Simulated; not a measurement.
# AgSb3: a trial structure relaxed, part 3 of 3

Aim: relax a trial structure of AgSb3 and see where it ends.

DFT PBE+D3(BJ), scalar-relativistic, plane waves, PAW. Earlier steps stand in the parts before.

## Step 4: Final relaxation

The end of the coarse run is the new start.

The input, input.yaml:

```yaml
crystal:
  lattice:
    - [3.0099104927, 0.0, 0.0]
    - [0.0, 3.0472852209, 0.0]
    - [0.0, 0.0, 42.23545792]
  atoms:
    - { symbol: Ag, position: [0.0, 0.0, 0.2433964408] }
    - { symbol: Sb, position: [0.0, 0.0, 0.3084223216] }
    - { symbol: Sb, position: [0.0, 0.0, 0.1795248153] }
    - { symbol: Sb, position: [0.0, 0.5, 0.3800179842] }
  periodic: [true, true, false]
basis:
  ecutwfc: 420
kpoints:
  mp_grid: { grid: [16, 16, 1] }
hamiltonian:
  xc: pbe
  dispersion: d3bj
scf:
  occupations: { method: gaussian, width: 0.1 }
output:
  forces: true
  stress: true
  eigenvalues: true
  write_density: true
  write_potential: true
  elf: true
  volumetric_format: npy
relax:
  adjacent_minimum: "off"
  f_tol: 0.01
  max_steps: 80
  cell: { stress_2d_tol: 0.02 }
```

Started as:

```bash
> dft run input.yaml --threads 1 --pin off --max-ram 2560MiB --backend cpu --events-out ev --progress --plain --runs-dir out
```

Log:

```text
Warning: RAYON_NUM_THREADS=1 ignored (pool sized by the plan → 1); use --threads N
Engine: dft, aarch64-unknown-linux-gnu
Pseudopotentials: kind: paw
Pseudopotential: Ag, paw, valence charge 19, recommended cutoff 420 eV (normal), Ag.paw
Pseudopotential: Sb, paw, valence charge 15, recommended cutoff 420 eV (normal), Sb.paw
Functional definition: PBE
  parameter kappa = 0.804
  parameter beta = 0.06672455060314922
  exchange = pbe_x(kappa = kappa, mu = beta*pi^2/3)
  correlation = pbe_c(beta = beta)
Crystal: 4 atoms, lattice volume = 387.386 Å³
Basis set: ecut = 420 eV, 7461 PW (Γ), exchange–correlation on 48×48×576 points (8 copies of the dense FFT grid, shifted against one another)
Bands: 39, of which v1, the nominal top of the filled ones, is band 32 counted from 1 (31 counted from 0)
Symmetry: 4 space group operations
Space group: Pmm2 (ITA 25), of the structure as read, at distance tolerance 7.3e-5 Å
k-points: 81 of 256
Non-local potential: Ag, projectors of the file, l = 0: 3, l = 1: 2, l = 2: 2, l = 3: 1
Non-local potential: Sb, projectors of the file, l = 0: 2, l = 1: 2, l = 2: 2, l = 3: 2
PAW form: soft (Blöchl's): semilocal exchange-correlation on the pseudo side does not see the compensation charge
PAW one-centre angular grid: Ag, 590 points (default); XC on 64 Gauss nodes
PAW one-centre angular grid: Sb, 590 points (default); XC on 64 Gauss nodes
Initial density: superposition of atomic densities (neutral atoms: chi_scale 0, normalization atom), corrected by the library's trained network
Initial wavefunctions: pseudopotential atomic-orbital guess
Functional: x = pbe(κ = 0.804, μ = 0.2195149727645171), c = pbe(β = 0.06672455060314922)
SCF iter   1: F=—  HF=-27044.605982 eV  |F-HF|=—  |Δ(HF+E_count)|=         —  Δρ=1.89e-3  dr2=8.86e-1  ethr=1.77e-3  ⟨swp⟩=16.2  Hψ=22256  notcnv=0  defer=20
preconditioner: auto → LDOS  [metal: Δε(μ)=0.008 eV  Ē_g=8.037 eV  σ=0.100 eV  W_gap=0.04  n_scr=26 (ndim 8)  ℏωp=9.6 eV  f_vac=0.697  D(μ)=2.30/eV (n_scr^D=12)  β→1.0]
SCF iter   2: F=—  HF=-27044.585305 eV  |F-HF|=—  |Δ(HF+E_count)|=   2.07e-2  Δρ=1.31e-3  dr2=5.90e-2  ethr=1.38e-3  ⟨swp⟩=2.5  Hψ=4443  notcnv=0  defer=156
SCF iter   3: F=—  HF=-27044.581157 eV  |F-HF|=—  |Δ(HF+E_count)|=   4.15e-3  Δρ=3.50e-4  dr2=3.61e-3  ethr=9.22e-5  ⟨swp⟩=2.4  Hψ=4759  notcnv=0  defer=157
SCF iter   4: F=—  HF=-27044.581111 eV  |F-HF|=—  |Δ(HF+E_count)|=   4.62e-5  Δρ=1.34e-4  dr2=2.24e-4  ethr=5.64e-6  ⟨swp⟩=2.7  Hψ=4111  notcnv=0  defer=157
SCF iter   5: F=—  HF=-27044.581100 eV  |F-HF|=—  |Δ(HF+E_count)|=   1.10e-5  Δρ=7.00e-5  dr2=3.10e-5  ethr=3.50e-7  ⟨swp⟩=3.1  Hψ=5231  notcnv=0  defer=157
SCF iter   6: F=—  HF=-27044.581170 eV  |F-HF|=—  |Δ(HF+E_count)|=   7.06e-5  Δρ=2.10e-5  dr2=2.53e-6  ethr=4.85e-8  ⟨swp⟩=3.4  Hψ=6022  notcnv=0  defer=154
SCF iter   7: F=—  HF=-27044.581170 eV  |F-HF|=—  |Δ(HF+E_count)|=   1.02e-7  Δρ=5.81e-6  dr2=3.13e-7  ethr=3.96e-9  ⟨swp⟩=3.0  Hψ=6202  notcnv=0  defer=154
iter 8 did not close the SCF: its close was put off until two iterations running show no level that it waits for move by more than its bar (scf_convergence_deferred on its scf_iter line)
SCF iter   8: F=-27044.581171 eV  HF=-27044.581171 eV  |F-HF|=1.42e-8  |Δ(HF+E_count)|=   3.16e-7  Δρ=2.54e-6  dr2=4.72e-8  ethr=1.56e-10  ⟨swp⟩=27.8  Hψ=33665  notcnv=0
iter 9 did not close the SCF: its close was put off until two iterations running show no level that it waits for move by more than its bar (scf_convergence_deferred on its scf_iter line)
SCF iter   9: F=-27044.581171 eV  HF=-27044.581171 eV  |F-HF|=7.46e-9  |Δ(HF+E_count)|=   3.00e-8  Δρ=8.90e-7  dr2=6.55e-9  ethr=7.38e-11  ⟨swp⟩=12.3  Hψ=25504  notcnv=0
SCF iter  10: F=-27044.581171 eV  HF=-27044.581171 eV  |F-HF|=2.97e-9  |Δ(HF+E_count)|=   8.22e-9  Δρ=2.74e-7  dr2=7.44e-10  ethr=1.02e-11  ⟨swp⟩=10.7  Hψ=23927  notcnv=0
SCF 1 converged in 10 iterations: F = -27044.581171 eV  dr2 = 7.44e-10
relax step   1: F+E_penalty+E_count = -27044.58117071 eV  Δ(F+E_penalty+E_count) = +0.000e0 eV  max|allowed force component| = 4.857e-2 eV/Å  Δτ_max = 0.0000 Å  P = -1.659 N/m  Ω = 387.386 Å³  fix = [c, alpha, beta]  reactions: c -0.000 N/m  (10 SCF iters, dr2 threshold 1.00e-7 eV, accepted)
[... from here on, the SCF cycles and remarks between the steps are left out ...]
relax step   2: F+E_penalty+E_count = -27044.59252791 eV  Δ(F+E_penalty+E_count) = -1.136e-2 eV  max|allowed force component| = 1.628e-2 eV/Å  Δτ_max = 0.0185 Å  P = +0.280 N/m  Ω = 379.343 Å³  energy of the carried Pulay correction = +5.525e-4 eV  fix = [c, alpha, beta]  reactions: c +0.000 N/m  (8 SCF iters, dr2 threshold 4.00e-7 eV, accepted)
relax step   3: F+E_penalty+E_count = -27044.59286352 eV  Δ(F+E_penalty+E_count) = -3.356e-4 eV  max|allowed force component| = 9.750e-3 eV/Å  Δτ_max = 0.0081 Å  P = -0.054 N/m  Ω = 380.378 Å³  energy of the carried Pulay correction = +4.808e-4 eV  fix = [c, alpha, beta]  reactions: c +0.000 N/m  (6 SCF iters, dr2 threshold 1.34e-7 eV, accepted)
relax step   4: F+E_penalty+E_count = -27044.59300793 eV  Δ(F+E_penalty+E_count) = -1.444e-4 eV  max|allowed force component| = 5.781e-3 eV/Å  Δτ_max = 0.0054 Å  P = -0.086 N/m  Ω = 380.325 Å³  energy of the carried Pulay correction = +4.845e-4 eV  fix = [c, alpha, beta]  reactions: c -0.000 N/m  (7 SCF iters, dr2 threshold 1.95e-8 eV, accepted)
relax step   5: F+E_penalty+E_count = -27044.59256373 eV  Δ(F+E_penalty+E_count) = +4.442e-4 eV  max|allowed force component| = 3.516e-2 eV/Å  Δτ_max = 0.0415 Å  P = -0.007 N/m  Ω = 379.209 Å³  energy of the carried Pulay correction = +5.618e-4 eV  fix = [c, alpha, beta]  (9 SCF iters, dr2 threshold 2.00e-8 eV, rejected (line search))
relax step   6: F+E_penalty+E_count = -27044.59319961 eV  Δ(F+E_penalty+E_count) = -1.917e-4 eV  max|allowed force component| = 8.892e-3 eV/Å  Δτ_max = 0.0060 Å  P = +0.000 N/m  Ω = 379.789 Å³  energy of the carried Pulay correction = +5.216e-4 eV  fix = [c, alpha, beta]  reactions: c +0.000 N/m  (13 SCF iters, accepted)
relax step   7: F+E_penalty+E_count = -27044.59324989 eV  Δ(F+E_penalty+E_count) = -5.027e-5 eV  max|allowed force component| = 7.365e-3 eV/Å  Δτ_max = 0.0162 Å  P = +0.069 N/m  Ω = 379.216 Å³  energy of the carried Pulay correction = +5.613e-4 eV  fix = [c, alpha, beta]  reactions: c +0.000 N/m  (12 SCF iters, accepted)
relax step   8: F+E_penalty+E_count = -27044.59327343 eV  Δ(F+E_penalty+E_count) = -2.354e-5 eV  max|allowed force component| = 5.151e-3 eV/Å  Δτ_max = 0.0059 Å  P = +0.005 N/m  Ω = 379.560 Å³  energy of the carried Pulay correction = +5.375e-4 eV  fix = [c, alpha, beta]  reactions: c -0.000 N/m  (8 SCF iters, dr2 threshold 4.04e-9 eV, accepted)
relax step   9: F+E_penalty+E_count = -27044.59270733 eV  Δ(F+E_penalty+E_count) = +5.661e-4 eV  max|allowed force component| = 5.151e-3 eV/Å  Δτ_max = 0.0000 Å  P = +0.009 N/m  Ω = 379.560 Å³  fix = [c, alpha, beta]  reactions: c +0.000 N/m  stress off target by 1.63e-2 N/m on what of the cell is left free  SCF on the basis re-selected at this cell (its energy is not comparable with the rows above)  (8 SCF iters)
basis re-selected at this cell: Δ(F+E_penalty+E_count) = +5.661e-4 eV, ΔP = +0.004 N/m vs the last step (what re-selecting the basis moved, of the pressure what is left beyond the Pulay correction that the steps carried, after the strain that the cell walked since its last selection, with what the two solves' SCF thresholds leave and, on support functions, any second-order correction that the steps lacked; it is no measure of the basis error at this ecutwfc). The dense FFT grid was sized anew with the basis: this SCF ran on 20×24×288 points, the steps before it on 24×24×288, so part of this shift can come from that change (see relax.cell in the input reference). This SCF's stress stands 1.63e-2 N/m from its target on what of the cell is left free (relax.cell.stress_2d_tol is 2.00e-2 N/m) and its largest allowed force component is 5.15e-3 eV/Å (relax.f_tol is 1.00e-2 eV/Å): within both
WARN: The output density's exchange-correlation potential varies sharply where the density is thin. Do not read a vacuum level from v_tot or v_xc, or from such a field of the output density. On a cell that repeats whose density bears no net charge and no dipole along the vacuum's axis use v_es (v_loc + v_h of the components); under efield.dipole_correction with no amplitude use v_es + v_field, which holds any external_charges[].barrier, or the levels of the report's work_function block, which leave it out; under a non-zero efield.amplitude the vacuum is tilted and has no level; on a cell that repeats and bears such a dipole with no correction it is tilted too, and efield.dipole_correction with no amplitude gives each side of its ramp a level where efield: is served; in a cell that repeats whose density bears a net charge (total_charge, or a fill off its count) it is curved and has none; of a slab under crystal.periodic whose density bears no net charge use v_es, which has a level on each side, short of where the two are joined; of another it falls or rises all the way out and has none; of a slab beside external_charges read slab_vacuum_level instead, which it has where they leave it neutral. The grid or the basis barely resolves most such structure, and the values can differ between equally converged runs; as a rule a tighter scf.convergence.dr2_threshold does not remove it. Where the density itself ripples (under the LDA too) a higher basis.ecutwfc lessens it. The files hold the spikes' plane waves up to the density's cutoff. Files: v_tot_of_output_density and the like, and their columns of v_z.tsv (output.write_potential); v_xc_of_output_density and the like, and their columns of v_comp_z.tsv (output.write_potential_components). Measured: with its Gaussian average of σ = 0.25 Å subtracted twice, the exchange-correlation potential is over 0.1 eV at 9 of the grid points where the equally averaged density (valence and model cores) is under 1e-3 e/Å³, and 0.162 eV at the most among them, at an averaged density of 1.1e-9 e/Å³. The input density's (outcome.potential() and, of a run that writes arrays, v_tot and v_xc) is over 0.1 eV, so measured, at 1 points of its own thin density, 0.112 eV at the most. See output.write_potential in the manual, Limitations
SCF converged after 8 iterations
Free energy (F): -27044.592707 eV
Harris-Foulkes:  -27044.592707 eV  (|F-HF|=1.20e-10)
Internal energy: -27044.581006 eV  (E = F + TS)
E sigma→0 (E₀):  -27044.586857 eV
Entropy (-TS):   -0.011701 eV (-2.925 meV/atom)
Fermi energy:    -4.429617 eV
--- Per-component energies (eV) ---
  E_band       = -1791.411867
  E_kinetic    = 1148.307123
  E_local      = -294569.480877  (includes V_loc(G=0)·N_el)
  E_nonlocal   = 1166.769445
  E_hartree    = 146440.503550
  E_xc         = -599.606599
  E_vxc        = -522.775299  (∫ρ·V_xc dr)
  E_paw        = -17628.286162  (= ΣΔE_a)
  E_vpaw       = -1895.239667  (= ΣTr[D̂ρ^β])
  E_aug_tail   = 0.000306  (compensation charges beyond the density's cutoff)
  E_ewald      = 136998.837247
  E_disp       = -1.625040  (pairwise vdW)
  E_smearing   = -0.011701  (= −TS)
  E_closure    = 0.000000  (closes the sum)
  Σ components = -27044.592707   (vs F -27044.592707, Δ=0.00e0)
--- Forces (eV/Å), atoms counted from 1 ---
  atom   1  Ag    -0.00000000    -0.00000000     0.00515093
  atom   2  Sb     0.00000000     0.00000000    -0.00424932
  atom   3  Sb     0.00000000     0.00000000    -0.00082471
  atom   4  Sb     0.00000000     0.00000000    -0.00007690
  max |Σ_I F_I| component: 6.11e-9 eV/Å
--- 2D stress c σ (N/m, compression-positive) ---
        0.002506       0.000000       0.000000
        0.000000       0.016284       0.000000
        0.000000       0.000000       0.000000
  P = ½ c Tr σ = 0.0094 N/m
--- Band table (eV; the first three rows and the last of 81) ---
  k-point 0: bands = ["-96.2845", "-59.8763", "-59.6850", "-59.6793", "-33.7513", "-33.6634", "-33.6002", "-33.5183", "-33.5069", "-33.5023", "-33.4904", "-33.4871", "-33.4240", "-33.4170", "-33.4144", "-33.3192", "-33.2382", "-33.2201", "-33.2176", "-16.7875", "-16.0389", "-15.6415", "-9.8595", "-9.5899", "-9.5027", "-8.3865", "-8.3022", "-8.2660", "-7.7415", "-6.2191", "-3.1672", "-0.8120 (-0.8127°)", "-0.3492 (-0.3492°)", "-0.3175 (-0.3264°)", "0.1501", "0.4125", "0.4203", "0.6996", "0.7023"]
[... 3 lines left out ...]
  ° read free of the cell's end (the report's vacuum.weakly_bound_levels)
--- Relaxed structure (8 steps of the walk, 7 accepted, 1 SCFs on fresh bases) ---
  F+E_penalty+E_count = -27044.59270733 eV   max|allowed force component| = 5.151e-3 eV/Å   (the final SCF, on the basis selected at the relaxed cell)
  cell:  # Å, volume = 379.5603 Å³
    - [2.9765618382922416, -2.5446579528895264e-33, -8.818625460318708e-81]
    - [-2.576255536798376e-33, 3.0191773363687164, -2.7134458375768243e-96]
    - [-1.2374410649248987e-79, -3.760843478160785e-95, 42.23545792]
  atoms:
    - { symbol: Ag, position: [-6.021579667310664e-19, 7.418412301374843e-68, 0.24313875806494648] }
    - { symbol: Sb, position: [-8.774314513109243e-19, 1.4836824602749686e-67, 0.30804684049921316] }
    - { symbol: Sb, position: [-1.1945521734037583e-18, 4.4510473808249057e-67, 0.17901362805643029] }
    - { symbol: Sb, position: [2.6741415914457484e-18, 0.5, 0.38116233527941024] }
```

It took 28 min on 1 thread of Arm Neoverse V1, shared host; peak memory 1.1 GiB.

The steps of the relaxation:

```
step  energy from step 1 (eV/cell)  largest force component (eV/Å)  area (Å²)
   1                        0.0000                          0.0486      9.172
   2                       -0.0114                          0.0163      8.982
   3                       -0.0117                          0.0097      9.006
   4                       -0.0118                          0.0058      9.005
   5                       -0.0114                          0.0352      8.978
   6                       -0.0120                          0.0089      8.992
   7                       -0.0121                          0.0074      8.979
   8                       -0.0121                          0.0052      8.987
   9                       -0.0115                          0.0052      8.987
```

Step 1 is the start. The plane-wave basis is chosen anew at step 9, where the geometry repeats and the energy can jump. Not accepted: step 5.

|  | before | after |
| --- | --- | --- |
| a (Å) | 3.010 | 2.977 |
| b (Å) | 3.047 | 3.019 |
| γ (°) | 90.0 | 90.0 |
| area (Å²/atom) | 2.29 | 2.25 |
| thickness between outermost nuclei (Å) | 8.47 | 8.54 |
| shortest distance (Å) | 2.698 | 2.708 |
| layer group | pmm2 (No. 23) | pmm2 (No. 23) |

Density in a lattice plane of the grid's cell (edges 3.02 and 42.24 Å, at 0.000 of the third edge), which holds Ag and Sb.

Ten even steps from ' ' (0.00 e/Å³) to '@' (15.59 e/Å³):
```
            
            
            
            
            
            
            
            
            
            
            
            
            
##::      ::
@@==      ==
            
            
            
            
            
```
Columns run along the first of these edges and rows up along the second, over one cell in 6 and 20 even steps from the bottom left corner. Atoms in the plane (fractional): Ag at (0.00, 0.24), Sb at (1.00, 0.31), Sb at (0.00, 0.18), Sb at (0.50, 0.38).

ELF in the same plane.

Ten even steps from '0' (0.00) to '9' (0.76):
```
000000
000000
000000
000000
000000
000000
000000
000000
000000
000000
000100
565456
345654
025652
973137
455455
786368
000000
000000
000000
```
Columns run along the first of these edges and rows up along the second, over one cell in 6 and 20 even steps from the bottom left corner. Atoms in the plane (fractional): Ag at (0.00, 0.24), Sb at (1.00, 0.31), Sb at (0.00, 0.18), Sb at (0.50, 0.38).

Both are smooth fields of the valence electrons: close to the nuclei they are not physical.

The highest ELF values outside the cores: 0.72 beside Sb, off the lines to its neighbours, 1.6 Å from Sb; 0.57 on the Sb–Sb line, 1.4 Å from Sb; 0.50 on the Sb–Ag line, 1.3 Å from Sb.

## Step 5: What came out

What follows sums up all 3 parts. Changes of volume or cell count from the first structure of part 1.

| quantity | value |
| --- | --- |
| symmetry at the end (tolerance 0.05 Å) | layer group pmm2 (No. 23) |
| relaxed cell | a = 2.977 Å, b = 3.019 Å, γ = 90.0° |
| area | 2.25 Å²/atom |
| thickness between outermost nuclei | 8.54 Å |
| energy over the elements | +0.35 eV/atom |
| gap on the mesh | none (metal) |

In words: The layer group pmm2 (No. 23) is kept, and the area per atom shrinks by 10.0 % from the first guess. The formation energy is positive, so the separate elements lie lower. No finished test with a distortion of lower symmetry is shown, so the end may be a saddle point. Spin-orbit coupling is left out for Sb.
